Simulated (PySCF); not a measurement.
# CH3F3Si: electronic structure in real space, part 3 of 3

For CH3F3Si, the scripts below analyse its density (charges, bond critical points, surface potential), see where an electron leaves and enters and measure its response to a uniform field.

PySCF 2.14.0; Gaussian basis, gas phase. The steps go on from the part before.

**6. Response to an electric field (PBE/def2-tzvp)**

The input, input.py:

```python
import numpy as np
from pyscf import gto, scf, dft
from pyscf.scf import atom_ks, atom_hf
from scipy.linalg import block_diag

def solve(mol, dm0=None, hcore=None):
    mf = (dft.UKS if mol.spin else dft.RKS)(mol, xc='pbe')
    mf.grids.level = 3
    mf = mf.density_fit(auxbasis='def2-universal-jkfit')
    mf.conv_tol, mf.max_cycle = 1e-8, 80
    if hcore is not None:
        mf.get_hcore = lambda *args: hcore
    mf.kernel(dm0)
    if not mf.converged:
        mf = mf.newton().run(mf.mo_coeff, mf.mo_occ, max_cycle=30)
    assert mf.converged, 'SCF not converged'
    return mf

mol = gto.M(atom='''
C     -1.86308     0.00001    -0.00017
Si     0.00720    -0.00002    -0.00001
F      0.66124     1.42530    -0.24518
F      0.66154    -0.92509    -1.11154
F      0.66069    -0.50018     1.35714
H     -2.25753     0.35689    -0.94864
H     -2.25791    -0.99924     0.16395
H     -2.25813     0.64235     0.78209
''', basis='def2-tzvp', charge=0, spin=0, verbose=4)
field = np.array([0.004, 0.0, 0.0])  # atomic units
mol.set_common_orig(mol.atom_charges() @ mol.atom_coords() / mol.atom_charges().sum())
mf = solve(mol)
out = dict(dm0=mf.make_rdm1(), d0=mf.dip_moment(unit='AU'), e0=mf.e_tot)
for name, sign in (('p', 1), ('m', -1)):
    h = mf.get_hcore() + sign * np.einsum('x,xij->ij', field, mol.intor('int1e_r'))
    mi = solve(mol, mf.make_rdm1(), h)
    out.update({'dm' + name: mi.make_rdm1(), 'd' + name: mi.dip_moment(unit='AU'), 'e' + name: mi.e_tot})
# spherically averaged free atoms, for the promolecule
atm = atom_ks.get_atm_nrks(mol, xc='pbe')
pro = block_diag(*[(atm[a[0]][2] * atm[a[0]][3]) @ atm[a[0]][2].T for a in mol._atom])
np.savez('result.npz', pro=pro, **out)
```

On the command line:

```
$ OMP_NUM_THREADS=1 python input.py
```

Standard output:

```text
[ENV] PYSCF_TMPDIR <dir>
[ENV] PYSCF_MAX_MEMORY 2200
[INPUT] verbose = 4
[INPUT] num. atoms = 8
[INPUT] num. electrons = 50
[INPUT] charge = 0
[INPUT] spin (= nelec alpha-beta = 2S) = 0
[INPUT] symmetry False subgroup None
[INPUT] Mole.unit = angstrom
[INPUT] Symbol           X                Y                Z      unit          X                Y                Z       unit  Magmom
[INPUT]  1 C     -1.863080000000   0.000010000000  -0.000170000000 AA   -3.520710948155   0.000018897261  -0.000321253441 Bohr   0.0
[INPUT]  2 Si     0.007200000000  -0.000020000000  -0.000010000000 AA    0.013606028097  -0.000037794522  -0.000018897261 Bohr   0.0
[INPUT]  3 F      0.661240000000   1.425300000000  -0.245180000000 AA    1.249562502607   2.693426645343  -0.463323051221 Bohr   0.0
[INPUT]  4 F      0.661540000000  -0.925090000000  -1.111540000000 AA    1.250129420445  -1.748166740574  -2.100506176499 Bohr   0.0
[INPUT]  5 F      0.660690000000  -0.500180000000   1.357140000000 AA    1.248523153239  -0.945203212985   2.564622912692 Bohr   0.0
[INPUT]  6 H     -2.257530000000   0.356890000000  -0.948640000000 AA   -4.266113417989   0.674424356596  -1.792669790807 Bohr   0.0
[INPUT]  7 H     -2.257910000000  -0.999240000000   0.163950000000 AA   -4.266831513917  -1.888289932710   0.309820598122 Bohr   0.0
[INPUT]  8 H     -2.258130000000   0.642350000000   0.782090000000 AA   -4.267247253664   1.213865576114   1.477935904761 Bohr   0.0

nuclear repulsion = 261.920719446851
number of shells = 69
number of NR pGTOs = 271
number of NR cGTOs = 179
basis = def2-tzvp
ecp = {}

******** <class 'pyscf.df.df_jk.DFRKS'> ********
method = DFRKS
initial guess = minao
damping factor = 0
level_shift factor = 0
DIIS = <class 'pyscf.scf.diis.CDIIS'>
diis_start_cycle = 1
diis_space = 8
diis_damp = 0
SCF conv_tol = 1e-08
SCF conv_tol_grad = None
SCF max_cycles = 80
direct_scf = False
XC library pyscf.dft.libxc version 7.0.0
    S. Lehtola, C. Steigemann, M. J.T. Oliveira, and M. A.L. Marques.,  SoftwareX 7, 1–5 (2018)
XC functionals = pbe
    J. P. Perdew, K. Burke, and M. Ernzerhof.,  Phys. Rev. Lett. 77, 3865 (1996)
    J. P. Perdew, K. Burke, and M. Ernzerhof.,  Phys. Rev. Lett. 78, 1396 (1997)
    J. P. Perdew, K. Burke, and M. Ernzerhof.,  Phys. Rev. Lett. 77, 3865 (1996)
    J. P. Perdew, K. Burke, and M. Ernzerhof.,  Phys. Rev. Lett. 78, 1396 (1997)
radial grids:
    Treutler-Ahlrichs [JCP 102, 346 (1995); DOI:10.1063/1.469408] (M4) radial grids

becke partition: Becke, JCP 88, 2547 (1988); DOI:10.1063/1.454033
pruning grids: <function nwchem_prune at 0xe56496c4b100>
grids dens level: 3
symmetrized grids: False
atomic radii adjust function: <function treutler_atomic_radii_adjust at 0xe56496c4b060>
small_rho_cutoff = 0
Set gradient conv threshold to 0.0001
Initial guess from minao.
tot grids = 105512
init E= -629.105046080053
  HOMO = -0.394728247246487  LUMO = -0.0293121952372537  gap/eV = 9.94348
cycle= 1 E= -628.667835073159  delta_E= 0.437  |g|=    1  |ddm|= 2.44
  HOMO = -0.225205844063425  LUMO = 0.0183327084087341  gap/eV = 6.62702
cycle= 2 E= -628.271410236377  delta_E= 0.396  |g|= 1.92  |ddm|= 1.42
  HOMO = -0.318747348768468  LUMO = 0.00285394992619914  gap/eV = 8.75122
cycle= 3 E= -628.823906502667  delta_E= -0.552  |g|= 0.155  |ddm|= 0.937
  HOMO = -0.336972936047457  LUMO = -0.00465543625354934  gap/eV = 9.04282
cycle= 4 E= -628.828952824963  delta_E= -0.00505  |g|= 0.0526  |ddm|= 0.126
  HOMO = -0.333237717913653  LUMO = -0.00335840200103371  gap/eV = 8.97647
cycle= 5 E= -628.829571450886  delta_E= -0.000619  |g|= 0.00606  |ddm|= 0.0318
  HOMO = -0.332755778669342  LUMO = -0.00311922370849409  gap/eV = 8.96987
cycle= 6 E= -628.829577537135  delta_E= -6.09e-06  |g|= 0.00149  |ddm|= 0.00508
  HOMO = -0.332883073892862  LUMO = -0.00316497562968916  gap/eV = 8.97209
cycle= 7 E= -628.82957794828  delta_E= -4.11e-07  |g|= 0.000348  |ddm|= 0.00133
  HOMO = -0.33286452661086  LUMO = -0.00315930276500365  gap/eV = 8.97174
cycle= 8 E= -628.829577967613  delta_E= -1.93e-08  |g|= 3.66e-05  |ddm|= 0.000248
  HOMO = -0.332868055447321  LUMO = -0.00316103646050015  gap/eV = 8.97178
cycle= 9 E= -628.829577967749  delta_E= -1.35e-10  |g|= 2.93e-05  |ddm|= 2.91e-05
  HOMO = -0.332868603498289  LUMO = -0.00316129632612909  gap/eV = 8.97179
Extra cycle  E= -628.829577967326  delta_E= 4.22e-10  |g|= 6.14e-05  |ddm|= 3.79e-05
converged SCF energy = -628.829577967326
Dipole moment(X, Y, Z, A.U.): -1.10414, -0.00008, -0.00042

******** <class 'pyscf.df.df_jk.DFRKS'> ********
method = DFRKS
initial guess = minao
damping factor = 0
level_shift factor = 0
DIIS = <class 'pyscf.scf.diis.CDIIS'>
diis_start_cycle = 1
diis_space = 8
diis_damp = 0
SCF conv_tol = 1e-08
SCF conv_tol_grad = None
SCF max_cycles = 80
direct_scf = False
XC library pyscf.dft.libxc version 7.0.0
    S. Lehtola, C. Steigemann, M. J.T. Oliveira, and M. A.L. Marques.,  SoftwareX 7, 1–5 (2018)
XC functionals = pbe
    J. P. Perdew, K. Burke, and M. Ernzerhof.,  Phys. Rev. Lett. 77, 3865 (1996)
    J. P. Perdew, K. Burke, and M. Ernzerhof.,  Phys. Rev. Lett. 78, 1396 (1997)
    J. P. Perdew, K. Burke, and M. Ernzerhof.,  Phys. Rev. Lett. 77, 3865 (1996)
    J. P. Perdew, K. Burke, and M. Ernzerhof.,  Phys. Rev. Lett. 78, 1396 (1997)
radial grids:
    Treutler-Ahlrichs [JCP 102, 346 (1995); DOI:10.1063/1.469408] (M4) radial grids

becke partition: Becke, JCP 88, 2547 (1988); DOI:10.1063/1.454033
pruning grids: <function nwchem_prune at 0xe56496c4b100>
grids dens level: 3
symmetrized grids: False
atomic radii adjust function: <function treutler_atomic_radii_adjust at 0xe56496c4b060>
small_rho_cutoff = 0
Overwritten attributes  get_hcore  of <class 'pyscf.df.df_jk.DFRKS'>
Set gradient conv threshold to 0.0001
tot grids = 105512
init E= -628.82516141544
  HOMO = -0.339002982142473  LUMO = -0.0155184288430206  gap/eV = 8.80246
cycle= 1 E= -628.825378524837  delta_E= -0.000217  |g|= 0.0188  |ddm|= 0.0741
  HOMO = -0.339117273048162  LUMO = -0.0137158637851415  gap/eV = 8.85462
cycle= 2 E= -628.82529463484  delta_E= 8.39e-05  |g|= 0.0321  |ddm|= 0.0359
  HOMO = -0.339081598825674  LUMO = -0.0142004912286873  gap/eV = 8.84047
cycle= 3 E= -628.825469887159  delta_E= -0.000175  |g|= 0.00421  |ddm|= 0.0169
  HOMO = -0.338893569084604  LUMO = -0.0143019033412188  gap/eV = 8.83259
cycle= 4 E= -628.825473920649  delta_E= -4.03e-06  |g|= 0.00104  |ddm|= 0.0039
  HOMO = -0.338967557402747  LUMO = -0.0143482447900353  gap/eV = 8.83334
cycle= 5 E= -628.82547412838  delta_E= -2.08e-07  |g|= 0.000156  |ddm|= 0.000862
  HOMO = -0.338984383731137  LUMO = -0.0143572135432358  gap/eV = 8.83356
cycle= 6 E= -628.82547413325  delta_E= -4.87e-09  |g|= 6.54e-05  |ddm|= 0.000155
  HOMO = -0.338965134149314  LUMO = -0.0143499456122467  gap/eV = 8.83323
Extra cycle  E= -628.825474131819  delta_E= 1.43e-09  |g|= 0.0001  |ddm|= 0.000108
converged SCF energy = -628.825474131819
Dipole moment(X, Y, Z, A.U.): -0.94766, -0.00010, -0.00035

******** <class 'pyscf.df.df_jk.DFRKS'> ********
method = DFRKS
initial guess = minao
damping factor = 0
level_shift factor = 0
DIIS = <class 'pyscf.scf.diis.CDIIS'>
diis_start_cycle = 1
diis_space = 8
diis_damp = 0
SCF conv_tol = 1e-08
SCF conv_tol_grad = None
SCF max_cycles = 80
direct_scf = False
XC library pyscf.dft.libxc version 7.0.0
    S. Lehtola, C. Steigemann, M. J.T. Oliveira, and M. A.L. Marques.,  SoftwareX 7, 1–5 (2018)
XC functionals = pbe
    J. P. Perdew, K. Burke, and M. Ernzerhof.,  Phys. Rev. Lett. 77, 3865 (1996)
    J. P. Perdew, K. Burke, and M. Ernzerhof.,  Phys. Rev. Lett. 78, 1396 (1997)
...
diis_start_cycle = 1
diis_space = 12
SCF conv_tol = 1e-09
SCF conv_tol_grad = None
SCF max_cycles = 50
direct_scf = True
direct_scf_tol = 1e-13
XC library pyscf.dft.libxc version 7.0.0
    S. Lehtola, C. Steigemann, M. J.T. Oliveira, and M. A.L. Marques.,  SoftwareX 7, 1–5 (2018)
XC functionals = pbe
    J. P. Perdew, K. Burke, and M. Ernzerhof.,  Phys. Rev. Lett. 77, 3865 (1996)
    J. P. Perdew, K. Burke, and M. Ernzerhof.,  Phys. Rev. Lett. 78, 1396 (1997)
    J. P. Perdew, K. Burke, and M. Ernzerhof.,  Phys. Rev. Lett. 77, 3865 (1996)
    J. P. Perdew, K. Burke, and M. Ernzerhof.,  Phys. Rev. Lett. 78, 1396 (1997)
radial grids:
    Treutler-Ahlrichs [JCP 102, 346 (1995); DOI:10.1063/1.469408] (M4) radial grids

becke partition: Becke, JCP 88, 2547 (1988); DOI:10.1063/1.454033
pruning grids: <function nwchem_prune at 0xe56496c4b100>
grids dens level: 3
symmetrized grids: False
atomic radii adjust function: <function treutler_atomic_radii_adjust at 0xe56496c4b060>
User specified grid scheme (100, 434)
small_rho_cutoff = 0
Set gradient conv threshold to 3.16228e-05
tot grids = 24752
init E= 224.228470633424
cycle= 1 E= 224.202299129859  delta_E= -0.0262  |g|=    0  |ddm|= 0.673
cycle= 2 E= 224.193988196436  delta_E= -0.00831  |g|=    0  |ddm|= 0.448
cycle= 3 E= 224.175784408964  delta_E= -0.0182  |g|=    0  |ddm|= 0.228
cycle= 4 E= 224.175696276748  delta_E= -8.81e-05  |g|=    0  |ddm|= 0.0427
cycle= 5 E= 224.175540811002  delta_E= -0.000155  |g|=    0  |ddm|= 0.0212
cycle= 6 E= 224.175539906101  delta_E= -9.05e-07  |g|=    0  |ddm|= 0.00426
cycle= 7 E= 224.175538340523  delta_E= -1.57e-06  |g|=    0  |ddm|= 0.00213
cycle= 8 E= 224.175538331296  delta_E= -9.23e-09  |g|=    0  |ddm|= 0.00043
cycle= 9 E= 224.175538315367  delta_E= -1.59e-08  |g|=    0  |ddm|= 0.000215
cycle= 10 E= 224.175538315273  delta_E= -9.42e-11  |g|=    0  |ddm|= 4.34e-05
Extra cycle  E= 224.175538315213  delta_E= -5.99e-11  |g|=    0  |ddm|= 3.46e-05
Atomic HF for atom  C  converged. SCF energy = 224.175538315213

******** <class 'pyscf.scf.atom_ks.AtomSphAverageRKS'> ********
method = AtomSphAverageRKS
initial guess = vsap
damping factor = 0
level_shift factor = 0
diis_start_cycle = 1
diis_space = 12
SCF conv_tol = 1e-09
SCF conv_tol_grad = None
SCF max_cycles = 50
direct_scf = True
direct_scf_tol = 1e-13
XC library pyscf.dft.libxc version 7.0.0
    S. Lehtola, C. Steigemann, M. J.T. Oliveira, and M. A.L. Marques.,  SoftwareX 7, 1–5 (2018)
XC functionals = pbe
    J. P. Perdew, K. Burke, and M. Ernzerhof.,  Phys. Rev. Lett. 77, 3865 (1996)
    J. P. Perdew, K. Burke, and M. Ernzerhof.,  Phys. Rev. Lett. 78, 1396 (1997)
    J. P. Perdew, K. Burke, and M. Ernzerhof.,  Phys. Rev. Lett. 77, 3865 (1996)
    J. P. Perdew, K. Burke, and M. Ernzerhof.,  Phys. Rev. Lett. 78, 1396 (1997)
radial grids:
    Treutler-Ahlrichs [JCP 102, 346 (1995); DOI:10.1063/1.469408] (M4) radial grids

becke partition: Becke, JCP 88, 2547 (1988); DOI:10.1063/1.454033
pruning grids: <function nwchem_prune at 0xe56496c4b100>
grids dens level: 3
symmetrized grids: False
atomic radii adjust function: <function treutler_atomic_radii_adjust at 0xe56496c4b060>
User specified grid scheme (100, 434)
small_rho_cutoff = 0
Set gradient conv threshold to 3.16228e-05
tot grids = 24008
init E= -27.2642243498291
cycle= 1 E= -27.2695043125146  delta_E= -0.00528  |g|=    0  |ddm|= 0.247
cycle= 2 E= -27.2701872731137  delta_E= -0.000683  |g|=    0  |ddm|= 0.164
cycle= 3 E= -27.2706706582042  delta_E= -0.000483  |g|=    0  |ddm|= 0.0803
cycle= 4 E= -27.2706910658044  delta_E= -2.04e-05  |g|=    0  |ddm|= 0.0276
cycle= 5 E= -27.2707054775884  delta_E= -1.44e-05  |g|=    0  |ddm|= 0.0138
cycle= 6 E= -27.270706080144  delta_E= -6.03e-07  |g|=    0  |ddm|= 0.00473
cycle= 7 E= -27.2707065050827  delta_E= -4.25e-07  |g|=    0  |ddm|= 0.00236
cycle= 8 E= -27.2707065228711  delta_E= -1.78e-08  |g|=    0  |ddm|= 0.000811
cycle= 9 E= -27.2707065354132  delta_E= -1.25e-08  |g|=    0  |ddm|= 0.000406
cycle= 10 E= -27.2707065359377  delta_E= -5.25e-10  |g|=    0  |ddm|= 0.000139
Extra cycle  E= -27.2707065361642  delta_E= -2.26e-10  |g|=    0  |ddm|= 9.15e-05
Atomic HF for atom  Si  converged. SCF energy = -27.2707065361642

******** <class 'pyscf.scf.atom_ks.AtomSphAverageRKS'> ********
method = AtomSphAverageRKS
initial guess = vsap
damping factor = 0
level_shift factor = 0
diis_start_cycle = 1
diis_space = 12
SCF conv_tol = 1e-09
SCF conv_tol_grad = None
SCF max_cycles = 50
direct_scf = True
direct_scf_tol = 1e-13
XC library pyscf.dft.libxc version 7.0.0
    S. Lehtola, C. Steigemann, M. J.T. Oliveira, and M. A.L. Marques.,  SoftwareX 7, 1–5 (2018)
XC functionals = pbe
    J. P. Perdew, K. Burke, and M. Ernzerhof.,  Phys. Rev. Lett. 77, 3865 (1996)
    J. P. Perdew, K. Burke, and M. Ernzerhof.,  Phys. Rev. Lett. 78, 1396 (1997)
    J. P. Perdew, K. Burke, and M. Ernzerhof.,  Phys. Rev. Lett. 77, 3865 (1996)
    J. P. Perdew, K. Burke, and M. Ernzerhof.,  Phys. Rev. Lett. 78, 1396 (1997)
radial grids:
    Treutler-Ahlrichs [JCP 102, 346 (1995); DOI:10.1063/1.469408] (M4) radial grids

becke partition: Becke, JCP 88, 2547 (1988); DOI:10.1063/1.454033
pruning grids: <function nwchem_prune at 0xe56496c4b100>
grids dens level: 3
symmetrized grids: False
atomic radii adjust function: <function treutler_atomic_radii_adjust at 0xe56496c4b060>
User specified grid scheme (100, 434)
small_rho_cutoff = 0
Set gradient conv threshold to 3.16228e-05
tot grids = 25232
init E= 162.280483753349
cycle= 1 E= 162.278901135384  delta_E= -0.00158  |g|=    0  |ddm|= 0.119
cycle= 2 E= 162.280325874319  delta_E= 0.00142  |g|=    0  |ddm|= 0.114
cycle= 3 E= 162.276703213997  delta_E= -0.00362  |g|=    0  |ddm|= 0.0571
cycle= 4 E= 162.276727598315  delta_E= 2.44e-05  |g|=    0  |ddm|= 0.0152
cycle= 5 E= 162.276662651386  delta_E= -6.49e-05  |g|=    0  |ddm|= 0.00764
cycle= 6 E= 162.276663074883  delta_E= 4.23e-07  |g|=    0  |ddm|= 0.002
cycle= 7 E= 162.276661955136  delta_E= -1.12e-06  |g|=    0  |ddm|= 0.001
cycle= 8 E= 162.276661962497  delta_E= 7.36e-09  |g|=    0  |ddm|= 0.000264
cycle= 9 E= 162.276661943017  delta_E= -1.95e-08  |g|=    0  |ddm|= 0.000132
cycle= 10 E= 162.276661943145  delta_E= 1.28e-10  |g|=    0  |ddm|= 3.49e-05
Extra cycle  E= 162.27666194335  delta_E= 2.04e-10  |g|=    0  |ddm|= 4.41e-05
Atomic HF for atom  F  converged. SCF energy = 162.27666194335

******** <class 'pyscf.scf.atom_ks.AtomSphAverageRKS'> ********
method = AtomSphAverageRKS
initial guess = vsap
damping factor = 0
level_shift factor = 0
diis_start_cycle = 1
diis_space = 12
SCF conv_tol = 1e-09
SCF conv_tol_grad = None
SCF max_cycles = 50
direct_scf = True
direct_scf_tol = 1e-13
XC library pyscf.dft.libxc version 7.0.0
    S. Lehtola, C. Steigemann, M. J.T. Oliveira, and M. A.L. Marques.,  SoftwareX 7, 1–5 (2018)
XC functionals = pbe
    J. P. Perdew, K. Burke, and M. Ernzerhof.,  Phys. Rev. Lett. 77, 3865 (1996)
    J. P. Perdew, K. Burke, and M. Ernzerhof.,  Phys. Rev. Lett. 78, 1396 (1997)
    J. P. Perdew, K. Burke, and M. Ernzerhof.,  Phys. Rev. Lett. 77, 3865 (1996)
    J. P. Perdew, K. Burke, and M. Ernzerhof.,  Phys. Rev. Lett. 78, 1396 (1997)
radial grids:
    Treutler-Ahlrichs [JCP 102, 346 (1995); DOI:10.1063/1.469408] (M4) radial grids

becke partition: Becke, JCP 88, 2547 (1988); DOI:10.1063/1.454033
pruning grids: <function nwchem_prune at 0xe56496c4b100>
grids dens level: 3
symmetrized grids: False
atomic radii adjust function: <function treutler_atomic_radii_adjust at 0xe56496c4b060>
User specified grid scheme (100, 434)
small_rho_cutoff = 0
Set gradient conv threshold to 3.16228e-05
tot grids = 26240
init E= 261.476753046976
cycle= 1 E= 261.462751890911  delta_E= -0.014  |g|=    0  |ddm|= 0.335
cycle= 2 E= 261.462375509429  delta_E= -0.000376  |g|=    0  |ddm|= 0.0516
cycle= 3 E= 261.462361560998  delta_E= -1.39e-05  |g|=    0  |ddm|= 0.0102
cycle= 4 E= 261.462361063254  delta_E= -4.98e-07  |g|=    0  |ddm|= 0.00191
cycle= 5 E= 261.462361045356  delta_E= -1.79e-08  |g|=    0  |ddm|= 0.000363
cycle= 6 E= 261.462361044713  delta_E= -6.43e-10  |g|=    0  |ddm|= 6.87e-05
Extra cycle  E= 261.46236104469  delta_E= -2.31e-11  |g|=    0  |ddm|= 1.3e-05
Atomic HF for atom  H  converged. SCF energy = 261.46236104469
```

Wall time 77 s (1 thread of Arm Neoverse N1, shared host); peak memory 0.61 GiB.

**7. What the saved matrices give**

Change of the density in a field of 0.21 V/Å.

The induced dipole is 0.40 D (along the field); α along this axis, from the fields in both directions, is 39 bohr³ (5.8 Å³).

Electrons gather most on H6, H7 and H8 alike (Hirshfeld charge changes by −0.005 e) and leave F3, F4 and F5 alike most (+0.005 e); 0.038 electrons are displaced in all.

**8. What came out**

The summary covers parts 1 to 3.

| quantity | value |
| --- | --- |
| dipole moment (PBE/def2-tzvp) | 2.81 D |
| HOMO, LUMO (PBE/def2-tzvp) | -9.06, -0.09 eV |
| vertical ionisation energy (PBE/def2-tzvp) | 12.56 eV |
| polarisability along the field (PBE/def2-tzvp) | 39.0 bohr³ |

In words: At PBE/def2-tzvp: The highest Hirshfeld charge is on Si2 (+0.54 e), the lowest on C1 (−0.18 e). The ionisation energy from two SCF runs, 12.56 eV, lies 3.5 eV above −ε(HOMO) = 9.06 eV of the same level, PBE/def2-tzvp, since self-interaction lifts this functional's HOMO. All values hold at the given geometry, in the gas phase.
